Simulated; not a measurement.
# KTaO3 (Pm-3m): relaxation of cell and ions

What cell does KTaO3 (Pm-3m) relax to? Aim: a relaxation of cell and ions, for KTaO3 (Pm-3m), run from a script.

All numbers are computed with an electronic-structure code through its Python package. Level of theory: DFT PBE, plane waves, PAW.

### 1 The structure

It takes space group Pm-3m (No. 221, cubic). The conventional cell has a = 3.988 Å, b = 3.988 Å, c = 3.988 Å, α = 90.00°, β = 90.00°, γ = 90.00°. K (site symmetry m-3m) is surrounded by 12 O at 2.82 Å. Around Ta (site symmetry m-3m) lie 6 O at 1.99 Å. O (site symmetry 4/mmm) is surrounded by 2 Ta at 1.99 Å and 4 K at 2.82 Å.

Input file ktao3.vasp:

```text
KTaO3
1.0
   3.98830000    0.00000000    0.00000000
   0.00000000    3.98830000    0.00000000
   0.00000000    0.00000000    3.98830000
K Ta O
1 1 3
Direct
   0.50000000    0.50000000    0.50000000
   0.00000000    0.00000000    0.00000000
   0.50000000    0.00000000    0.00000000
   0.00000000    0.50000000    0.00000000
   0.00000000    0.00000000    0.50000000
```

### 2 The code

vcrelax.py reads:

```python
# -*- coding: utf-8 -*-
import warnings

import dft as az
from ase import Atoms
from ase.io import read
from ase.neighborlist import neighbor_list
import matplotlib.pyplot as plt
import numpy as np
from pymatgen.core import Structure
from scipy.ndimage import map_coordinates

def edges_and_angles(cell):
    cell = np.asarray(cell)
    a, b, c = np.linalg.norm(cell, axis=1)
    cosines = cell[1] @ cell[2] / (b * c), cell[0] @ cell[2] / (a * c), cell[0] @ cell[1] / (a * b)
    return (a, b, c, *np.degrees(np.arccos(cosines)))


def main():
    warnings.simplefilter("ignore", az.DeckWarning)

    atoms = read("ktao3.vasp", format="vasp")
    cell = az.Crystal.from_ase(atoms)

    calc = (
        cell.calculation()
        .functional("pbe")
        .basis(47 * az.Ry)
        .accuracy("medium")
        .kpoints(4, 4, 4, center="monkhorst-pack")
        .occupations(az.OccupationsMethod.FIXED)
        .mixing("anderson")
        .scf(tolerance=1e-09, max_iterations=100, extra_bands=6)
        .relax(force_tolerance=0.01, fix_cell=["a", "angles"], stress_tolerance=0.01)
        .density()
    )
    steps = []


    def follow(event):
        if event["event"] != "relax_step":
            return
        row = event["data"]
        steps.append(row)
        print(f"step {row['step']:3d}  E = {row['lagrangian_ev']:.5f} eV  largest force component = {row['allowed_force_max_ev_ang']:.4f} eV/A  P = {row['pressure_gpa']:.3f} GPa")


    result = calc.session().plan(threads=1).execute(on_event=follow)
    rep = result.report

    first, last = steps[0], steps[-1]
    symbols = [site.symbol for site in result.lattice.sites]
    print(f"energy gained {first['lagrangian_ev'] - last['lagrangian_ev']:.4f} eV in {len(steps) - 1} steps")
    for label, vectors in (("before", first["cell_ang"]), ("after", result.lattice.cell_ang)):
        print(label, "a b c (A) {:.4f} {:.4f} {:.4f}  angles {:.2f} {:.2f} {:.2f}".format(*edges_and_angles(vectors)), f" V = {abs(np.linalg.det(vectors)):.3f} A^3")
    print("final stress xx yy zz (GPa, compression positive):", np.round(np.diag(rep["stress_gpa"]), 3) + 0.0)

    final = Atoms(symbols, positions=last["positions_ang"], cell=result.lattice.cell_ang, pbc=True)
    i, j, d = neighbor_list("ijd", final, 4.5)
    print("neighbours within 1.2 times the shortest distance of each atom (A)")
    for atom in range(len(final)):
        near = [m for m in np.argsort(d) if i[m] == atom]
        shell = [m for m in near if d[m] < 1.2 * d[near[0]]]
        print(f"{symbols[atom]}{atom} ({len(shell)}):", ", ".join(f"{symbols[j[m]]} {d[m]:.3f}" for m in shell))

    change = np.array(last["positions_ang"]) @ np.linalg.inv(last["cell_ang"]) - np.array(first["positions_ang"]) @ np.linalg.inv(first["cell_ang"])
    moved = np.linalg.norm(change @ np.array(last["cell_ang"]), axis=1)
    print("displacement within the cell, strain taken out (A):", " ".join(f"{s}:{d:.3f}" for s, d in zip(symbols, moved)))

    fig, (top, bottom) = plt.subplots(2, 1, sharex=True, figsize=(4.5, 4))
    top.plot([s["lagrangian_ev"] - last["lagrangian_ev"] for s in steps], "o-")
    top.set_ylabel("E - E(final) (eV)")
    bottom.semilogy([max(s["allowed_force_max_ev_ang"], 1e-6) for s in steps], "s-")
    bottom.set(xlabel="step", ylabel="largest force (eV/A)")
    fig.tight_layout()
    fig.savefig("relax.png", dpi=100)

    print("relaxed fractional positions")
    for site in result.lattice.sites:
        print(f"  {site.symbol:2s}", " ".join(f"{v % 1:8.5f}" for v in np.round(site.position_frac, 5)))

    energy = rep["free_energy_ev"]
    print("KTaO3: {:.6f} eV = {:.6f} Ry = {:.6f} Ha".format(energy, energy / 13.605693, energy / 27.211386))
    print("Fermi level {:.4f} eV, {} k-points, {} symmetry operations".format(rep["fermi_energy_ev"], rep["n_kpoints"], rep["n_symmetry_ops"]))

    final = Structure(result.lattice.cell_ang, [s.symbol for s in result.lattice.sites], [s.position_frac for s in result.lattice.sites])
    rho = result.density()
    total = sum(channel.density_e_per_ang3 for channel in rho.channels[:2])
    grid_cell = np.asarray(rho.fft_grid_basis) @ result.lattice.cell_ang
    partner = min(final.get_neighbors(final[0], 5.0), key=lambda n: n.nn_distance)
    line = np.linspace(final[0].coords, partner.coords, 13)
    points = (line @ np.linalg.inv(grid_cell)) * rho.dims
    values = map_coordinates(total, points.T, order=3, mode="grid-wrap")
    print(f"from {final[0].specie} to {partner.specie}, {partner.nn_distance:.3f} A")
    for t, value in zip(np.linspace(0, partner.nn_distance, 13), values):
        print(f"{t:7.3f} A  {value:9.4f} e/A^3")


if __name__ == "__main__":
    main()
```

### 3 The input behind the calls

The package turns the script's settings into the engine's input:

```yaml
crystal:
  lattice:
    - [3.9883, 0.0, 0.0]
    - [0.0, 3.9883, 0.0]
    - [0.0, 0.0, 3.9883]
  atoms:
    - { symbol: K, position: [0.5, 0.5, 0.5] }
    - { symbol: Ta, position: [0.0, 0.0, 0.0] }
    - { symbol: O, position: [0.5, 0.0, 0.0] }
    - { symbol: O, position: [0.0, 0.5, 0.0] }
    - { symbol: O, position: [0.0, 0.0, 0.5] }
accuracy: medium
basis:
  ecutwfc: 639.467576780718
kpoints:
  mp_grid:
    grid: [4, 4, 4]
    shift: [0.5, 0.5, 0.5]
hamiltonian:
  xc: pbe
scf:
  max_iter: 100
  n_extra_bands: 6
  convergence:
    dr2_threshold: 1.0e-09
  mixing:
    algorithm: anderson
  occupations:
    method: fixed
relax:
  f_tol: 0.01
  cell:
    stress_tol: 0.01
    fix: [a, angles]
output:
  write_density: true
```

### 4 Launch

Command:

```
$ python vcrelax.py
```

Log:

```text
step   1  E = -13178.24111 eV  largest force component = 0.0000 eV/A  P = 5.379 GPa
step   2  E = -13178.26275 eV  largest force component = 0.0000 eV/A  P = 1.031 GPa
step   3  E = -13178.26280 eV  largest force component = 0.0000 eV/A  P = 1.211 GPa
step   4  E = -13178.26280 eV  largest force component = 0.0000 eV/A  P = 1.221 GPa
step   5  E = -13178.26291 eV  largest force component = 0.0000 eV/A  P = 1.222 GPa
energy gained 0.0218 eV in 4 steps
before a b c (A) 3.9883 3.9883 3.9883  angles 90.00 90.00 90.00  V = 63.440 A^3
after a b c (A) 3.9883 4.0299 4.0299  angles 90.00 90.00 90.00  V = 64.769 A^3
final stress xx yy zz (GPa, compression positive): [3.663e+00 2.000e-03 2.000e-03]
neighbours within 1.2 times the shortest distance of each atom (A)
K0 (12): O 2.835, O 2.835, O 2.835, O 2.835, O 2.835, O 2.835, O 2.835, O 2.835, O 2.850, O 2.850, O 2.850, O 2.850
Ta1 (6): O 1.994, O 1.994, O 2.015, O 2.015, O 2.015, O 2.015
O2 (2): Ta 1.994, Ta 1.994
O3 (2): Ta 2.015, Ta 2.015
O4 (2): Ta 2.015, Ta 2.015
displacement within the cell, strain taken out (A): K:0.000 Ta:0.000 O:0.000 O:0.000 O:0.000
relaxed fractional positions
  K   0.50000  0.50000  0.50000
  Ta  0.00000  0.00000  0.00000
  O   0.50000  0.00000  0.00000
  O   0.00000  0.50000  0.00000
  O   0.00000  0.00000  0.50000
KTaO3: -13178.262914 eV = -968.584468 Ry = -484.292234 Ha
Fermi level 8.3396 eV, 6 k-points, 16 symmetry operations
from K to O, 2.835 A
  0.000 A     4.1105 e/A^3
  0.236 A     4.2120 e/A^3
  0.472 A     3.3954 e/A^3
  0.709 A     1.7051 e/A^3
  0.945 A     0.5770 e/A^3
  1.181 A     0.1799 e/A^3
  1.417 A     0.0977 e/A^3
  1.654 A     0.1488 e/A^3
  1.890 A     0.3739 e/A^3
  2.126 A     1.1050 e/A^3
  2.362 A     3.3937 e/A^3
  2.599 A     6.5526 e/A^3
  2.835 A     7.6605 e/A^3
```

Wall time 8.9 s (1 thread of Arm Neoverse V1, shared host); peak memory 0.5 GiB.

Lines on the test bed's own set-up are left out of the output.

A comment line of the script is reworded here; the code is as run.

### 5 The run's own record

The report of the run holds:

| item | value |
| --- | --- |
| SCF cycles in all | 31 |
| k-points solved | 6 |
| plane waves | 2381 |
| bands | 26 |
| valence electrons | 40 |
| free energy (eV) | -13178.26291 |
| Fermi level (eV) | 8.340 |
| lowest empty less highest filled level on the mesh, by band count (eV) | 3.100 |
| pressure (GPa; positive when compressed) | 1.22 |

### 6 The relaxation, step by step

The steps of the relaxation:

| step | E - E(step 1) (eV/cell) | largest force component (eV/Å) | pressure (GPa) | volume (Å³) |
| --- | --- | --- | --- | --- |
| 1 | 0.0000 | 0.0000 | 5.38 | 63.44 |
| 2 | -0.0216 | 0.0000 | 1.03 | 64.83 |
| 3 | -0.0217 | 0.0000 | 1.21 | 64.77 |
| 4 | -0.0217 | 0.0000 | 1.22 | 64.77 |
| 5 | -0.0218 | 0.0000 | 1.22 | 64.77 |

Step 1 is the start. Step 5 repeats the geometry before it on a plane-wave basis chosen anew for that cell, so its energy need not be comparable with the rows above.

|  | before | after | change |
| --- | --- | --- | --- |
| a (Å) | 3.988 | 3.988 | 0.0 % |
| b (Å) | 3.988 | 4.030 | +1.0 % |
| c (Å) | 3.988 | 4.030 | +1.0 % |
| volume (Å³/atom) | 12.69 | 12.95 | +2.1 % |
| shortest distance (Å) | 1.994 | 1.994 | 0.0 % |
| space group (0.01 Å) | Pm-3m | P4/mmm | changed |

### 7 Outcome

| quantity | value |
| --- | --- |
| free energy | -13178.2629 eV (-2635.6526 eV/atom) |
| moves of the relaxation | 3 |
| energy gained (ahead of the last change of basis) | 4.3 meV/atom |
| last largest force component | 0.0000 eV/Å |
| relaxed conventional cell | a = 4.030 Å, b = 4.030 Å, c = 3.988 Å, α = 90.00°, β = 90.00°, γ = 90.00° |
| space group at the end | P4/mmm |

**Reading.** Over 3 moves the cell grew by 2.1 % in volume, and within 0.02 Å the space group became P4/mmm. Held cell parameters can themselves lower the symmetry. Caveats:
- Spin is left out of this run.
- Forces vanish by symmetry, so the ions can't move, and the end may be a saddle.
- Part of the cell is held or a pressure is applied, so the end point needn't be the zero-pressure lattice.
- The zero of the levels is a convention of the potentials, so an absolute Fermi energy is no work function.
- Energies along a relaxation are free energies. Rows at an unchanged volume are solved on a plane-wave basis chosen afresh for that cell, so the energy jumps there and such rows are no steps of the walk.
- The program warned that this SCF threshold is loose for forces or stresses.
- The cell relaxed to the group P4/mmm; tensors and edges are in the axes of the typed cell.
- Spin-orbit coupling, which matters for elements this heavy, is left out.
- Densities and potentials on the grid are those of the valence electrons, and inside the cores they hang on the potentials used.
